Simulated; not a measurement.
# TaN: field gradients as cell or settings change, part 3 of 4

More tests of how the quadrupolar parameters of TaN respond to changes of cell, atoms or settings. The cell is a structure deposited in the COD. Its positions were relaxed in an earlier run. Planned: z stretched by -2 %, ions relaxed; z stretched by -1 %, ions relaxed; z stretched by +1 %, ions relaxed; z stretched by +2 %, ions relaxed.

DFT, PBE, plane-wave PAW, default files, scalar-relativistic. Earlier steps stand in the parts before.

### 4 Z stretched by +1 %, ions relaxed

input.yaml reads:

```yaml
crystal:
  lattice:
    - [3.0480019786, 0.0, 0.0]
    - [-1.5240009893, 2.6396471442, 0.0]
    - [0.0, 0.0, 4.96718]
  atoms:
    - { symbol: Ta, position: [0.0, 0.0, 0.0], spin: 2.0 }
    - { symbol: Ta, position: [0.0, 0.0, 0.5], spin: 2.0 }
    - { symbol: "N", position: [0.3333333333, 0.6666666667, 0.25] }
    - { symbol: "N", position: [0.6666666667, 0.3333333333, 0.75] }
magnetization:
  spin_polarized: true
kpoints:
  mp_grid: { grid: [18, 18, 10] }
scf:
  occupations: { method: fermi_dirac, width: 0.05 }
hamiltonian:
  xc: pbe
  pseudopotentials: { kind: paw }
output:
  forces: true
  stress: true
  populations: true
  efg:
    quadrupole_moments_barn: { Ta: 3.17, "N": 0.02044 }
    contact_densities: true
relax:
  f_tol: 0.02
  max_steps: 60
```

Started as:

```bash
dft run input.yaml --threads 1 --pin off --max-ram 3072MiB --backend cpu --events-out ev --progress --plain --runs-dir out
```

The log of the run:

```text
Warning: output.stress: scf.convergence.dr2_threshold = 1e-7 eV (the SCF's general default) is looser than the 4e-10 eV advised for a printed stress (1e-10 eV for each atom of the cell: 4). What an SCF threshold leaves in a stress goes as its square root, and in the free energy as the threshold itself, and one threshold admits the most on a small cell: of the crystals measured, under no hybrid functional and no lock of the moments, on runs that ended without the residual-converged pass, on stresses that held no estimate of that error, the worst erred by over 100 MPa in a component at 1e-7 eV an atom and by under 5 at 1e-10. Every solve of this run answers to scf.convergence.dr2_threshold, and the tensor of one is reported: a single SCF on the reported geometry and on this run's grids (its basis.xc_grid and basis.ecutrho_ratio typed), with scf.convergence.dr2_threshold at 4e-10 eV or tighter, prints it and tightens no other solve. Else set scf.convergence.dr2_threshold to 4e-10 eV or tighter. The threshold is an SCF's pass mark: one that does not reach it within its budget of iterations ends unconverged, or closes short of it on a stop that the run arms, and scf.convergence.dr2_threshold's page says what that costs each kind of run
Warning: RAYON_NUM_THREADS=1 ignored (pool sized by the plan → 1); use --threads N
Ta: output.efg is read without spin–orbit coupling, which moves field gradients at and beside such atoms by some per cent and up to a factor of two; PAW files take it under magnetization.noncollinear and magnetization.spin_orbit
Engine: dft, x86_64-unknown-linux-gnu
Pseudopotentials: kind: paw
Pseudopotential: Ta, paw, valence charge 13, recommended cutoff 420 eV (normal), Ta.paw
Pseudopotential: N, paw, valence charge 5, recommended cutoff 420 eV (normal), N.paw
Functional definition: PBE
  parameter kappa = 0.804
  parameter beta = 0.06672455060314922
  exchange = pbe_x(kappa = kappa, mu = beta*pi^2/3)
  correlation = pbe_c(beta = beta)
Crystal: 4 atoms, lattice volume = 39.964 Å³
Basis set: ecut = 420 eV, 785 PW (Γ), exchange–correlation on 48×48×72 points (8 copies of the dense FFT grid, shifted against one another)
Bands: 24, of which v1, the nominal top of the filled ones, is band 18 counted from 1 (17 counted from 0)
Symmetry: 24 space group operations
Space group: P63/mmc (ITA 194), of the structure as read, at distance tolerance 3.4e-5 Å
Magnetic group: BNS 194.263 (UNI 1493), of the structure as read, at distance tolerance 3.4e-5 Å
k-points: 222 of 3240
Non-local potential: Ta, projectors of the file, l = 0: 3, l = 1: 2, l = 2: 2, l = 3: 1
Non-local potential: N, projectors of the file, l = 0: 2, l = 1: 2, l = 2: 1
PAW form: soft (Blöchl's): semilocal exchange-correlation on the pseudo side does not see the compensation charge
PAW one-centre angular grid: Ta, 590 points (default); XC on 64 Gauss nodes
PAW one-centre angular grid: N, 110 points (default); XC on 64 Gauss nodes
Initial density: superposition of atomic densities (chi_scale 0.1, normalization cell, long waves kept (reshape's long-wave potential 0.00 eV rms))
Starting moments: Σ|m| = 4 μB on 2 of 4 sites
Initial wavefunctions: pseudopotential atomic-orbital guess
Functional: x = pbe(κ = 0.804, μ = 0.2195149727645171), c = pbe(β = 0.06672455060314922)
SCF iter   1: F=—  HF=-20631.960139 eV  |F-HF|=—  |Δ(HF+E_count)|=         —  Δρ=5.11e-2 (↑4.88e-2 ↓5.11e-2)  dr2=1.91e0  dr2_m=4.76e-1  M=1.684 μB ∫|m|=1.790 μB  β_m=0.30  ethr=3.10e-3  ⟨swp⟩=6.0  Hψ=48967  notcnv=0
Mixer restart at iter 1: flushing history
preconditioner: auto → Kerker (q_TF=auto, 2.681 Å⁻¹)  [metal: Δε(μ)=0.002 eV  Ē_g=11.646 eV  σ=0.050 eV  W_gap=0.01  n_scr=10 (ndim 8)  ℏωp=26.3 eV  f_vac=0.000  D(μ)=2.28/eV (n_scr^D=22)]
spin=Collinear: Kerker preconditioning applied to the charge; magnetization (m = ρ↑ − ρ↓) channel mixes plain (no charge-response kernel on spin).
SCF iter   2: F=—  HF=-20632.326683 eV  |F-HF|=—  |Δ(HF+E_count)|=   3.67e-1  Δρ=3.79e-2 (↑3.54e-2 ↓3.79e-2)  dr2=7.40e-1  dr2_m=3.05e-1  M=1.422 μB ∫|m|=1.527 μB  β_m=0.58  ethr=3.10e-3  ⟨swp⟩=2.0  Hψ=15829  notcnv=0  defer=301
SCF iter   3: F=—  HF=-20633.515040 eV  |F-HF|=—  |Δ(HF+E_count)|=    1.19e0  Δρ=1.53e-2 (↑1.27e-2 ↓1.53e-2)  dr2=8.48e-2  dr2_m=5.25e-2  M=0.779 μB ∫|m|=0.848 μB  β_m=0.79  ethr=2.06e-3  ⟨swp⟩=2.5  Hψ=17474  notcnv=0  defer=347
SCF iter   4: F=—  HF=-20633.770355 eV  |F-HF|=—  |Δ(HF+E_count)|=         —  Δρ=6.49e-3 (↑6.36e-3 ↓6.49e-3)  dr2=2.09e-3  dr2_m=1.43e-2  M=0.139 μB ∫|m|=0.177 μB  β_m=0.79  ethr=2.35e-4  ⟨swp⟩=2.3  Hψ=20949  notcnv=0  defer=303
Mixer restart at iter 4: flushing history
SCF iter   5: F=—  HF=-20633.782172 eV  |F-HF|=—  |Δ(HF+E_count)|=   1.18e-2  Δρ=2.89e-3 (↑2.75e-3 ↓2.89e-3)  dr2=2.92e-4  dr2_m=2.81e-3  M=0.066 μB ∫|m|=0.086 μB  β_m=0.90  ethr=5.81e-6  ⟨swp⟩=2.0  Hψ=20594  notcnv=0  defer=293
SCF iter   6: F=—  HF=-20633.784871 eV  |F-HF|=—  |Δ(HF+E_count)|=   2.70e-3  Δρ=3.14e-4 (↑3.14e-4 ↓2.29e-4)  dr2=1.70e-5  dr2_m=2.39e-5  M=0.006 μB ∫|m|=0.010 μB  β_m=0.95  ethr=8.11e-7  ⟨swp⟩=3.1  Hψ=21966  notcnv=0  defer=321
SCF iter   7: F=—  HF=-20633.784925 eV  |F-HF|=—  |Δ(HF+E_count)|=   5.44e-5  Δρ=1.16e-4 (↑5.51e-5 ↓1.16e-4)  dr2=8.33e-6  dr2_m=9.02e-7  M=0.001 μB ∫|m|=0.002 μB  β_m=0.94  ethr=4.73e-8  ⟨swp⟩=2.1  Hψ=18479  notcnv=0  defer=321
SCF iter   8: F=—  HF=-20633.784927 eV  |F-HF|=—  |Δ(HF+E_count)|=   2.00e-6  Δρ=2.47e-5 (↑2.47e-5 ↓1.13e-5)  dr2=3.85e-7  dr2_m=3.63e-8  M=-0.000 μB ∫|m|=0.000 μB  β_m=0.97  ethr=2.31e-8  ⟨swp⟩=2.0  Hψ=14872  notcnv=0  defer=321
SCF iter   9: F=—  HF=-20633.784927 eV  |F-HF|=—  |Δ(HF+E_count)|=   1.09e-7  Δρ=4.56e-6 (↑4.56e-6 ↓3.87e-6)  dr2=2.39e-8  dr2_m=1.42e-9  M=-0.000 μB ∫|m|=0.000 μB  β_m=0.99  ethr=1.07e-9  ⟨swp⟩=2.2  Hψ=15765  notcnv=0  defer=321
SCF iter  10: F=—  HF=-20633.784927 eV  |F-HF|=—  |Δ(HF+E_count)|=   2.37e-9  Δρ=7.73e-7 (↑7.73e-7 ↓7.08e-7)  dr2=6.29e-10  dr2_m=6.60e-11  M=-0.000 μB ∫|m|=0.000 μB  β_m=0.99  ethr=6.63e-11  ⟨swp⟩=2.0  Hψ=14495  notcnv=0  defer=321
SCF iter  11: F=-20633.784927 eV  HF=-20633.784927 eV  |F-HF|=1.46e-11  |Δ(HF+E_count)|=  2.44e-10  Δρ=1.47e-7 (↑1.47e-7 ↓1.03e-7)  dr2=1.69e-11  dr2_m=2.10e-12  M=0.000 μB ∫|m|=0.000 μB  ethr=1.75e-12  ⟨swp⟩=1.0  Hψ=27875  notcnv=0
WARN: the starting moments were not kept: the SCF closed with an absolute magnetisation of 1.0e-6 μB, where they sum to 4 μB in size (2 sites). That is at most 0.1 of that sum. Measured as dr2_m measures the in/out step, that magnetisation stands 2.9e-13 eV from none, at or under the dr2_threshold of 1.0e-7 eV: it is no larger than a step whose dr2_m would equal this threshold. The system may hold no moment; this SCF shows only that its start led to no more than that. To try another start: raise the starting moments (crystal.atoms[].spin, magnetization.per_species, magnetization.initial_magnetization, or on a non-collinear deck that types none of these the spinor_matrix: blocks that start its atoms; where the total moment is fixed, keep their sum and leave initial_magnetization as it is; typed ones take the place of any that the run laid by itself, positive ones on a crystal's lanthanoids without a Hubbard term where scf.initial_density.shell_occupations: [] is typed) or, if the notice of its spin-set hold's release reads "site moments contracting" or "site moments show no strong build", lengthen the hold (scf.mixing.spin_hold: { on: { confirm: 4 } }). Each may lead to a state that holds a moment. A second SCF, from the converged charge density, with the starting moments and any scf.initial_density.shell_occupations laid on it anew, would have followed, and was not run: the deck does not ask for one (magnetization.retry_lost_moments is false, the default). To let it run, set magnetization.retry_lost_moments: true and run the deck again, where that key's refused combinations let it; where memory then withholds it, that run's warning says so.
SCF 1 converged in 11 iterations: F = -20633.784927 eV  dr2 = 1.69e-11
relax step   1: F+E_penalty+E_count = -20633.78492736 eV  Δ(F+E_penalty+E_count) = +0.000e0 eV  max|allowed force component| = 1.434e-16 eV/Å  Δτ_max = 0.0000 Å  (11 SCF iters, accepted)
NSCF: frozen V_eff on 222 k-points
the search or the solves at the SCF's close seem to have found levels that the self-consistency loop had missed (the run counts 1). By its estimate they hold under 1e-12 electrons; where the run keeps them, the occupations were computed again with them
SCF converged after 11 iterations
Magnetization: 0.0000 μB (18.0000 up, 18.0000 down)
Absolute magnetization: 0.0000 μB (∫|ρ↑−ρ↓|, with the PAW one-centre terms)
Spin contamination: 0.0000 ħ² per cell (⟨S²⟩ above its minimum at these occupations)
Per-site moments (μB) at R_I (Å): [(2.093189038370294e-8, 0.8884398572304464), (2.0931890384172385e-8, 0.8884398572304464), (2.8407937075915913e-7, 0.8884398572304464), (2.840793707679538e-7, 0.8884398572304464)]
Free energy (F): -20633.784927 eV
Harris-Foulkes:  -20633.784927 eV  (|F-HF|=1.46e-11)
Internal energy: -20633.768180 eV  (E = F + TS)
E sigma→0 (E₀):  -20633.776554 eV
Entropy (-TS):   -0.016747 eV (-4.187 meV/atom)
Fermi energy:    22.689926 eV
--- Per-component energies (eV) ---
  E_band       = -40.922400
  E_kinetic    = 1019.669999
  E_local      = -1159.323540  (includes V_loc(G=0)·N_el)
  E_nonlocal   = 124.717524
  E_hartree    = 407.243581
  E_xc         = -564.838686
  E_vxc        = -571.302798  (∫ρ·V_xc dr)
  E_paw        = -17051.847992  (= ΣΔE_a)
  E_vpaw       = -269.171253  (= ΣTr[D̂ρ^β])
  E_aug_tail   = 0.000568  (compensation charges beyond the density's cutoff)
  E_ewald      = -3409.389634
  E_smearing   = -0.016747  (= −TS)
  E_closure    = 0.000000  (closes the sum)
  Σ components = -20633.784927   (vs F -20633.784927, Δ=0.00e0)
--- Forces (eV/Å), atoms counted from 1 ---
  atom   1  Ta    -0.00000000     0.00000000     0.00000000
  atom   2  Ta     0.00000000    -0.00000000     0.00000000
  atom   3  N      0.00000000    -0.00000000     0.00000000
  atom   4  N      0.00000000     0.00000000     0.00000000
  max |Σ_I F_I| component: 1.85e-17 eV/Å
--- Stress (GPa, compression-positive) ---
       25.761773       0.000000       0.000000
        0.000000      25.761773       0.000000
        0.000000       0.000000     107.757873
  P = ⅓ Tr σ = 53.0938 GPa (530.938 kbar)
--- PAW observables at the nuclei: V_zz in 10²¹ V/m², potentials from the cell's mean, atoms counted from 1 ---
  atom   1  Ta V_zz =   -20.393797   η = 0.0000   by run symmetry: allowed   C_q = -1563.1898 MHz
            electrostatic potential = -14504.178509 V   contact ρ = 8154449.050516 e/Å³   contact ρ_s (e/Å³): all electrons -0.000003, valence +0.000004
  atom   2  Ta V_zz =   -20.393797   η = 0.0000   by run symmetry: allowed   C_q = -1563.1898 MHz
            electrostatic potential = -14504.178509 V   contact ρ = 8154449.050516 e/Å³   contact ρ_s (e/Å³): all electrons -0.000003, valence +0.000004
  atom   3  N  V_zz =    +0.457509   η = 0.0000   by run symmetry: allowed   C_q = +0.2261 MHz
            electrostatic potential = -531.877754 V   contact ρ = 1413.842058 e/Å³   contact ρ_s (e/Å³): all electrons +0.000003, valence +0.000003
  atom   4  N  V_zz =    +0.457509   η = 0.0000   by run symmetry: allowed   C_q = +0.2261 MHz
            electrostatic potential = -531.877754 V   contact ρ = 1413.842058 e/Å³   contact ρ_s (e/Å³): all electrons +0.000003, valence +0.000003
--- Band table (eV; the first three rows and the last of 444) ---
  k-point 0 ↑: bands = ["-46.1454", "-45.8706", "-14.3277", "-12.5693", "-12.5693", "-12.2260", "-12.2260", "-11.4868", "3.8089", "7.1029", "12.6317", "14.9594", "14.9594", "17.5210", "19.0708", "19.1008", "19.1008", "20.9890", "20.9890", "22.0913", "22.0913", "25.4071", "27.0946", "27.6199"]
  k-point 1 ↑: bands = ["-46.1387", "-45.8775", "-14.2682", "-12.5612", "-12.5612", "-12.2347", "-12.2347", "-11.5697", "3.8799", "6.9858", "12.7874", "15.0221", "15.0221", "17.5124", "18.8565", "18.8565", "19.1001", "21.0704", "21.0704", "22.3407", "22.3407", "25.5815", "27.0181", "27.3957"]
  k-point 2 ↑: bands = ["-46.1195", "-45.8973", "-14.0933", "-12.5377", "-12.5377", "-12.2600", "-12.2600", "-11.8056", "4.0844", "6.6718", "13.2152", "15.2079", "15.2079", "17.3188", "18.3000", "18.3000", "19.3928", "21.3111", "21.3111", "22.8678", "22.8678", "26.0497", "26.6106", "26.8945"]
  k-point 221 ↓: bands = ["-45.9515", "-45.9515", "-12.9847", "-12.9847", "-12.9453", "-12.9453", "-12.8237", "-12.8237", "6.0983", "6.0983", "14.3918", "14.3918", "15.8814", "15.8814", "16.5569", "16.5569", "22.2810", "22.2810", "24.0279", "24.0279", "25.2286", "25.2286", "27.6226", "27.6226"]
--- Relaxed structure (1 steps of the walk, 1 accepted, 0 SCFs on fresh bases) ---
  F+E_penalty+E_count = -20633.78492736 eV   max|allowed force component| = 1.434e-16 eV/Å
  atoms:
    - { symbol: Ta, position: [0.0, 0.0, 0.0] }
    - { symbol: Ta, position: [0.0, 0.0, 0.49999999999999994] }
    - { symbol: N, position: [0.3333333333333333, 0.6666666666666666, 0.24999999999999997] }
    - { symbol: N, position: [0.6666666666666666, 0.3333333333333333, 0.75] }
--- Löwdin populations: 4 sites ---
  site symbol       q [e]    m [muB]
     0     Ta     12.2571    -0.0000
     1     Ta     12.2571    -0.0000
     2      N      5.6727     0.0000
     3      N      5.6727     0.0000
  spilling = 0.003899 (of n_electrons = 36.000000)
```

Wall time 22 s (1 thread of AMD EPYC 9R14 (Zen 4), shared host); peak memory 0.71 GiB.

No atom moved: the forces were under the tolerance from the start.

State: no gap over 0.1 eV on the mesh, largest force 0.000 eV/Å, pressure 53.1 GPa.

Beside the values of step 2 (V_zz in 10²¹ V/m²):

| site | atoms | V_zz, step 2 | V_zz, step 4 | η, step 2 | η, step 4 |
| --- | --- | --- | --- | --- | --- |
| Ta | 1, 2 | -18.05 | -20.4 | 0.00 | 0.00 |
| N | 3, 4 | 0.59 | 0.46 | 0.00 | 0.00 |

The sizes of the gradients above 0.15 moved by 23 % at N (0.59 to 0.46).

(Part 3 of 4 ends here.)
